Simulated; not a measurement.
# NiO (Fm-3m): magnetic orders compared, part 3 of 4

Which of a few magnetic orders of NiO (Fm-3m) is lowest at one geometry?

DFT PBE+U (U_eff = 6.2 eV on Ni 3d), scalar-relativistic, plane waves, PAW.

### 4 Coarse mesh, to find the state of the open shells

File input.yaml:

```yaml
crystal:
  lattice:
    - [0.0, 2.0859016414, 2.0859016414]
    - [2.0859016414, 0.0, 2.0859016414]
    - [4.1718032828, 2.0859016414, -2.0859016414]
  atoms:
    - { symbol: Ni, position: [0.0, 0.0, 0.0], spin: 2.0 }
    - { symbol: O, position: [0.75, 0.5, 0.25] }
    - { symbol: Ni, position: [0.5, 0.0, 0.5], spin: -2.0 }
    - { symbol: O, position: [1.25, 0.5, 0.75] }
basis:
  ecutwfc: 420
  ecutrho_ratio: 4
kpoints:
  mp_grid: { grid: [6, 6, 6] }
hamiltonian:
  xc: pbe
  hubbard: { sites: [{ species: Ni, l: d, u_eff: 6.2 }] }
scf:
  occupations: { method: gaussian, width: 0.05 }
output:
  forces: true
  stress: true
  eigenvalues: true
  populations: true
  hubbard: { sites: [{ species: Ni, l: d }] }
magnetization:
  spin_polarized: true
```

The run is started by

```bash
$ dft run input.yaml --threads 4 --pin off --max-ram 10240MiB --backend cpu --events-out ev --progress --plain --runs-dir out
```

Log:

```text
Warning: RAYON_NUM_THREADS=4 ignored (pool sized by the plan → 4); use --threads N
Ni: projections on atomic orbitals take those of the free atom [Ne] 3s2 3p6 3d8 4s2, of charge +0.00 (hamiltonian.pseudopotentials.projection_atoms); the dataset's partial waves leave at most 1.6e-6 of an orbital's norm unspanned inside its sphere
O: projections on atomic orbitals take those of the free atom [He] 2s2 2p4, of charge +0.00 (hamiltonian.pseudopotentials.projection_atoms); the dataset's partial waves leave at most 1.9e-8 of an orbital's norm unspanned inside its sphere
Engine: dft, aarch64-unknown-linux-gnu
Pseudopotentials: kind: paw
Pseudopotential: Ni, paw, valence charge 18, recommended cutoff 420 eV (normal), Ni.paw
Pseudopotential: O, paw, valence charge 6, recommended cutoff 420 eV (normal), O.paw
Functional definition: PBE
  parameter kappa = 0.804
  parameter beta = 0.06672455060314922
  exchange = pbe_x(kappa = kappa, mu = beta*pi^2/3)
  correlation = pbe_c(beta = beta)
Crystal: 4 atoms, lattice volume = 36.303 Å³
Basis set: ecut = 420 eV, 683 PW (Γ), exchange–correlation on 40×40×72 points (8 copies of the dense FFT grid, shifted against one another)
Bands: 32, of which v1, the nominal top of the filled ones, is band 24 counted from 1 (23 counted from 0)
Symmetry: 12 space group operations
Space group: R-3m (ITA 166), of the structure as read, at distance tolerance 3.3e-5 Å
Magnetic group: BNS 166.102 (UNI 1332), of the structure as read, at distance tolerance 3.3e-5 Å
k-points: 32 of 216
Non-local potential: Ni, projectors of the file, l = 0: 3, l = 1: 2, l = 2: 3, l = 3: 1
Non-local potential: O, projectors of the file, l = 0: 2, l = 1: 2, l = 2: 1
PAW form: soft (Blöchl's): semilocal exchange-correlation on the pseudo side does not see the compensation charge
PAW one-centre angular grid: Ni, 590 points (default); XC on 64 Gauss nodes
PAW one-centre angular grid: O, 110 points (default); XC on 64 Gauss nodes
Initial density: superposition of atomic densities (chi_scale 0.1, normalization cell, long waves kept (reshape's long-wave potential 0.00 eV rms))
Starting moments: Σ|m| = 4 μB on 2 of 4 sites
Starting magnetic order: antiferromagnet; a translation exchanges its spin sublattices: spin-degenerate at every k-point
Initial wavefunctions: pseudopotential atomic-orbital guess
Functional: x = pbe(κ = 0.804, μ = 0.2195149727645171), c = pbe(β = 0.06672455060314922)
SCF iter   1: F=—  HF=-12811.419733 eV  |F-HF|=—  |Δ(HF+E_count)|=         —  Δρ=2.82e-1 (↑2.82e-1 ↓2.82e-1)  dr2=6.03e1  dr2_m=8.51e0  M=0.000 μB ∫|m|=1.043 μB  β_m=0.30  ethr=3.10e-3  ⟨swp⟩=5.3  Hψ=3707  notcnv=0  defer=14
preconditioner: auto → Kerker (q_TF=auto, 2.858 Å⁻¹)  [metal: Δε(μ)=0.014 eV  Ē_g=14.986 eV  σ=0.050 eV  W_gap=0.16  n_scr=16 (ndim 8)  ℏωp=34.9 eV  f_vac=0.000  D(μ)=4.90/eV (n_scr^D=66)]
spin=Collinear: Kerker preconditioning applied to the charge; magnetization (m = ρ↑ − ρ↓) channel mixes plain (no charge-response kernel on spin).
SCF iter   2: F=—  HF=-12805.566272 eV  |F-HF|=—  |Δ(HF+E_count)|=    5.85e0  Δρ=6.11e-2 (↑6.11e-2 ↓6.11e-2)  dr2=8.83e-1  dr2_m=4.26e-1  M=0.000 μB ∫|m|=2.884 μB  β_m=0.30  ethr=3.10e-3  ⟨swp⟩=4.0  Hψ=2550  notcnv=0  defer=93
preconditioner: auto → none  [insulator: Δε(μ)=0.811 eV  Ē_g=13.968 eV  σ=0.050 eV  W_gap=1.00  n_scr=16 (ndim 8)  ℏωp=34.9 eV  f_vac=0.000  D(μ)=0.00/eV (n_scr^D=0)  ε∞_Penn≈7.2]
SCF iter   3: F=—  HF=-12806.817059 eV  |F-HF|=—  |Δ(HF+E_count)|=    1.25e0  Δρ=4.54e-2 (↑4.54e-2 ↓4.54e-2)  dr2=3.62e-1  dr2_m=3.12e-1  M=0.000 μB ∫|m|=3.062 μB  β_m=1.00  ethr=1.84e-3  ⟨swp⟩=3.0  Hψ=1887  notcnv=0  defer=109
SCF iter   4: F=—  HF=-12807.770930 eV  |F-HF|=—  |Δ(HF+E_count)|=   9.54e-1  Δρ=1.44e-2 (↑1.44e-2 ↓1.44e-2)  dr2=7.39e-2  dr2_m=2.48e-2  M=0.000 μB ∫|m|=3.213 μB  β_m=1.00  ethr=7.54e-4  ⟨swp⟩=3.0  Hψ=2148  notcnv=0  defer=110
SCF iter   5: F=—  HF=-12808.444650 eV  |F-HF|=—  |Δ(HF+E_count)|=   6.74e-1  Δρ=2.00e-2 (↑2.00e-2 ↓2.00e-2)  dr2=2.12e-1  dr2_m=5.51e-2  M=0.000 μB ∫|m|=3.410 μB  β_m=1.00  ethr=1.54e-4  ⟨swp⟩=3.4  Hψ=2004  notcnv=0  defer=110
SCF iter   6: F=—  HF=-12808.901923 eV  |F-HF|=—  |Δ(HF+E_count)|=   4.57e-1  Δρ=1.34e-2 (↑1.34e-2 ↓1.34e-2)  dr2=1.78e-1  dr2_m=8.26e-3  M=0.000 μB ∫|m|=3.480 μB  β_m=1.00  ethr=1.54e-4  ⟨swp⟩=2.6  Hψ=1625  notcnv=0  defer=110
SCF iter   7: F=—  HF=-12809.158161 eV  |F-HF|=—  |Δ(HF+E_count)|=   2.56e-1  Δρ=4.51e-3 (↑4.51e-3 ↓4.51e-3)  dr2=2.34e-2  dr2_m=7.27e-4  M=0.000 μB ∫|m|=3.494 μB  β_m=0.30  ethr=1.54e-4  ⟨swp⟩=2.0  Hψ=1528  notcnv=0  defer=110
Mixer restart at iter 7: flushing history
spin-set hold released at iteration 7 (site moments contracting): the magnetisation degrees of freedom join the quasi-Newton model from the next iteration; the mixer history was flushed
SCF iter   8: F=—  HF=-12809.329325 eV  |F-HF|=—  |Δ(HF+E_count)|=   1.71e-1  Δρ=2.86e-3 (↑2.86e-3 ↓2.86e-3)  dr2=2.06e-3  dr2_m=1.89e-3  M=0.000 μB ∫|m|=3.509 μB  β_m=0.65  ethr=4.87e-5  ⟨swp⟩=2.0  Hψ=1943  notcnv=0  defer=110
SCF iter   9: F=—  HF=-12809.587480 eV  |F-HF|=—  |Δ(HF+E_count)|=   2.58e-1  Δρ=1.49e-2 (↑1.49e-2 ↓1.49e-2)  dr2=1.97e-1  dr2_m=1.38e-2  M=0.000 μB ∫|m|=3.624 μB  β_m=0.65  ethr=4.29e-6  ⟨swp⟩=3.0  Hψ=2042  notcnv=0  defer=110
SCF iter  10: F=—  HF=-12809.548948 eV  |F-HF|=—  |Δ(HF+E_count)|=   3.85e-2  Δρ=2.39e-3 (↑2.39e-3 ↓2.39e-3)  dr2=5.28e-4  dr2_m=1.66e-3  M=0.000 μB ∫|m|=3.597 μB  β_m=0.82  ethr=4.29e-6  ⟨swp⟩=3.0  Hψ=2322  notcnv=0  defer=110
SCF iter  11: F=—  HF=-12809.550095 eV  |F-HF|=—  |Δ(HF+E_count)|=   1.15e-3  Δρ=1.22e-3 (↑1.22e-3 ↓1.22e-3)  dr2=1.18e-3  dr2_m=3.73e-5  M=0.000 μB ∫|m|=3.598 μB  β_m=0.61  ethr=1.10e-6  ⟨swp⟩=2.0  Hψ=2086  notcnv=0  defer=110
SCF iter  12: F=—  HF=-12809.549659 eV  |F-HF|=—  |Δ(HF+E_count)|=   4.36e-4  Δρ=1.18e-4 (↑1.18e-4 ↓1.18e-4)  dr2=2.02e-6  dr2_m=3.07e-6  M=0.000 μB ∫|m|=3.597 μB  β_m=0.81  ethr=1.10e-6  ⟨swp⟩=2.0  Hψ=1681  notcnv=0  defer=110
SCF iter  13: F=—  HF=-12809.549666 eV  |F-HF|=—  |Δ(HF+E_count)|=   6.61e-6  Δρ=6.94e-5 (↑6.94e-5 ↓6.94e-5)  dr2=5.97e-7  dr2_m=9.06e-7  M=0.000 μB ∫|m|=3.597 μB  β_m=0.90  ethr=4.20e-9  ⟨swp⟩=2.0  Hψ=1674  notcnv=0  defer=110
SCF iter  14: F=—  HF=-12809.549671 eV  |F-HF|=—  |Δ(HF+E_count)|=   5.59e-6  Δρ=2.75e-5 (↑2.75e-5 ↓2.75e-5)  dr2=8.01e-8  dr2_m=1.53e-7  M=0.000 μB ∫|m|=3.597 μB  β_m=0.95  ethr=2.08e-10  ⟨swp⟩=8.3  Hψ=5493  notcnv=0
SCF iter  15: F=-12809.549672 eV  HF=-12809.549672 eV  |F-HF|=2.80e-9  |Δ(HF+E_count)|=   9.33e-7  Δρ=3.27e-6 (↑3.27e-6 ↓3.27e-6)  dr2=6.13e-10  dr2_m=3.16e-9  M=0.000 μB ∫|m|=3.597 μB  ethr=1.67e-10  ⟨swp⟩=5.7  Hψ=4264  notcnv=0
SCF 1 converged in 15 iterations: F = -12809.549672 eV  dr2 = 6.13e-10
Symmetry: 4 space group operations
k-points: 68 of 216
Initial density: read from a saved state, or passed on in memory by an earlier SCF of this step, an earlier step, the calling program or the single point that the run made first
Starting moments: Σ|m| = 4 μB on 2 of 4 sites; this step starts from the density that it was given
Initial wavefunctions: those read from a saved state, or passed on in memory by an earlier step or the calling program
the translation (0.5, 0, 0.5) carries every atom to within crystal.symmetry.tolerance of an atom of its element with the starting moment reversed, but both spin channels are solved: the run starts from a saved state that isn't shown to keep it, or this solve from the single point that its walk made first
iter 1 solved again at ethr=1.28e-12 eV; its pass at ethr=2.08e-6 eV (dr2=6.13e-10 eV) is discarded
SCF iter   1: F=—  HF=-12809.549672 eV  |F-HF|=—  |Δ(HF+E_count)|=         —  Δρ=3.27e-6 (↑3.27e-6 ↓3.27e-6)  dr2=6.13e-10  dr2_m=3.16e-9  M=0.000 μB ∫|m|=3.597 μB  ethr=1.28e-12  ⟨swp⟩=1.0  Hψ=19652  notcnv=0
preconditioner: auto → none  [insulator: Δε(μ)=3.159 eV  Ē_g=15.051 eV  σ=0.050 eV  W_gap=1.00  n_scr=16 (ndim 8)  ℏωp=34.9 eV  f_vac=0.000  D(μ)=0.00/eV (n_scr^D=0)  ε∞_Penn≈6.4]
SCF converged after 15 iterations
Magnetization: 0.0000 μB (24.0000 up, 24.0000 down)
Absolute magnetization: 3.5951 μB (∫|ρ↑−ρ↓|, with the PAW one-centre terms)
Spin contamination: 1.9215 ħ² per cell (⟨S²⟩ above its minimum at these occupations)
Per-site moments (μB) at R_I (Å): [(1.6660702927601487, 0.8604344270774998), (-2.4399464790150415e-17, 0.8604344270774998), (-1.666070292760149, 0.8604344270775), (4.76848579930543e-17, 0.8604344270775)]
Free energy (F): -12809.549672 eV
Harris-Foulkes:  -12809.549672 eV  (|F-HF|=2.80e-9)
Internal energy: -12809.549672 eV  (E = F + TS)
E sigma→0 (E₀):  -12809.549672 eV
Fermi energy:    14.698233 eV
--- Per-component energies (eV) ---
  E_band       = -709.575269
  E_kinetic    = 901.444370
  E_local      = -7966.025310  (includes V_loc(G=0)·N_el)
  E_nonlocal   = 1380.926014
  E_hartree    = 3273.827098
  E_xc         = -312.586567
  E_vxc        = -400.983431  (∫ρ·V_xc dr)
  E_hubbard    = 1.737227  (on-site DFT+U / exact-exchange correction)
  E_vhub       = -47.859040  (the Hubbard potential's part of the band-sum identity)
  E_paw        = -3579.281065  (= ΣΔE_a)
  E_vpaw       = -1124.739034  (= ΣTr[D̂ρ^β])
  E_aug_tail   = 0.006379  (compensation charges beyond the density's cutoff)
  E_ewald      = -6509.597820
  E_smearing   = -0.000000  (= −TS)
  E_closure    = -0.000000  (closes the sum)
  Σ components = -12809.549672   (vs F -12809.549672, Δ=0.00e0)
--- Forces (eV/Å), atoms counted from 1 ---
  atom   1  Ni    -0.00000000     0.00000000     0.00000000
  atom   2  O     -0.00000000    -0.00000000     0.00000000
  atom   3  Ni     0.00000000     0.00000000    -0.00000000
  atom   4  O      0.00000000     0.00000000    -0.00000000
  max |Σ_I F_I| component: 1.26e-28 eV/Å
--- Stress (GPa, compression-positive) ---
       11.552894      -0.106342       0.106342
       -0.106342      11.552894       0.106342
        0.106342       0.106342      11.552894
  P = ⅓ Tr σ = 11.5529 GPa (115.529 kbar)
--- Band table (eV; the first three rows and the last of 64) ---
  k-point 0 ↑: bands = ["-90.5945", "-88.4098", "-50.9712", "-50.9576", "-50.9576", "-48.8400", "-48.8256", "-48.8256", "-5.3639", "-3.8817", "5.7259", "6.7984", "6.7984", "8.4879", "8.4879", "8.7008", "9.5344", "9.5344", "10.9503", "12.1372", "12.1372", "12.1410", "12.2791", "12.2791", "16.2777", "17.3937", "17.3937", "20.1941", "24.9160", "28.6035", "28.6035", "32.2532"]
  k-point 1 ↑: bands = ["-90.5944", "-88.4097", "-50.9712", "-50.9576", "-50.9576", "-48.8401", "-48.8256", "-48.8256", "-5.2802", "-4.0020", "5.9601", "6.8199", "6.8199", "8.5041", "8.5041", "8.6057", "9.4745", "9.4745", "10.8816", "11.7419", "11.8336", "11.8336", "12.6358", "12.6358", "16.8169", "17.3429", "17.3429", "20.1702", "25.0229", "28.8882", "28.8882", "30.6561"]
  k-point 2 ↑: bands = ["-90.5942", "-88.4095", "-50.9712", "-50.9576", "-50.9576", "-48.8403", "-48.8256", "-48.8256", "-5.0427", "-4.3108", "6.5898", "6.8648", "6.8648", "8.2456", "8.5414", "8.5414", "9.3488", "9.3488", "10.6862", "11.1605", "11.5974", "11.5974", "12.9811", "12.9811", "17.2386", "17.2386", "17.9404", "19.8763", "25.5647", "28.5813", "29.6987", "29.6987"]
  k-point 31 ↓: bands = ["-90.5922", "-88.4073", "-50.9736", "-50.9736", "-50.9678", "-48.8437", "-48.8436", "-48.8365", "-3.8135", "-3.8134", "6.5782", "6.8565", "7.1371", "7.3801", "7.7949", "8.2522", "9.2948", "9.7654", "10.3993", "10.5509", "10.9068", "11.1099", "11.8664", "12.1775", "17.2099", "17.3673", "23.3763", "23.5807", "23.8958", "23.9995", "25.5590", "25.5787"]
Occupation matrices written to <dir>
--- Löwdin populations: 4 sites ---
  site symbol       q [e]    m [muB]
     0     Ni     16.8114     1.6619
     1      O      7.0703     0.0000
     2     Ni     16.8114    -1.6619
     3      O      7.0703     0.0000
  spilling = 0.004930 (of n_electrons = 48.000000)
--- Occupation matrices: 2 shells (run DFT+U table (all-electron-ortho-atomic); ε = 2.50e-3) ---
  Ni0 d_3D: site group Oh (m-3m); on the run's cell D3d (-3m)
  Ni0 d_3D up     Tr n = 4.9852  λ = 0.995 0.995 0.999 0.999 0.999  [2× z2 0.50 (Eg 1.00) Eg(1.00)/Eg(1.00) | 3× xz 0.33 (T2g 1.00) T2g(1.00)/Eg(0.67)]
  Ni0 d_3D dn     Tr n = 3.2944  λ = 0.151 0.151 0.997 0.997 0.997  [2× z2 0.50 (Eg 1.00) Eg(1.00)/Eg(1.00) | 3× xz 0.33 (T2g 1.00) T2g(1.00)/Eg(0.67)]
  Ni2 d_3D: site group Oh (m-3m); on the run's cell D3d (-3m)
  Ni2 d_3D up     Tr n = 3.2944  λ = 0.151 0.151 0.997 0.997 0.997  [2× z2 0.50 (Eg 1.00) Eg(1.00)/Eg(1.00) | 3× xz 0.33 (T2g 1.00) T2g(1.00)/Eg(0.67)]
  Ni2 d_3D dn     Tr n = 4.9852  λ = 0.995 0.995 0.999 0.999 0.999  [2× z2 0.50 (Eg 1.00) Eg(1.00)/Eg(1.00) | 3× xz 0.33 (T2g 1.00) T2g(1.00)/Eg(0.67)]
  Tr n, λ and their labels are of the run-group-symmetrised matrices; stabiliser: 24 of 48 elements of G0×{1,Θ} (closed), max defect 3.0e-15 at τ = 5.3e-4
```

Run time: 6.2 s. Hardware: 4 threads of Arm Neoverse N1, shared host; peak memory 0.59 GiB.

Result: volume 9.076 Å³/atom, pressure 11.55 GPa, gap on the mesh 3.16 eV, moments in the atoms' spheres Ni 1.67, -1.67 μB.

(Part 3 of 4 ends here.)
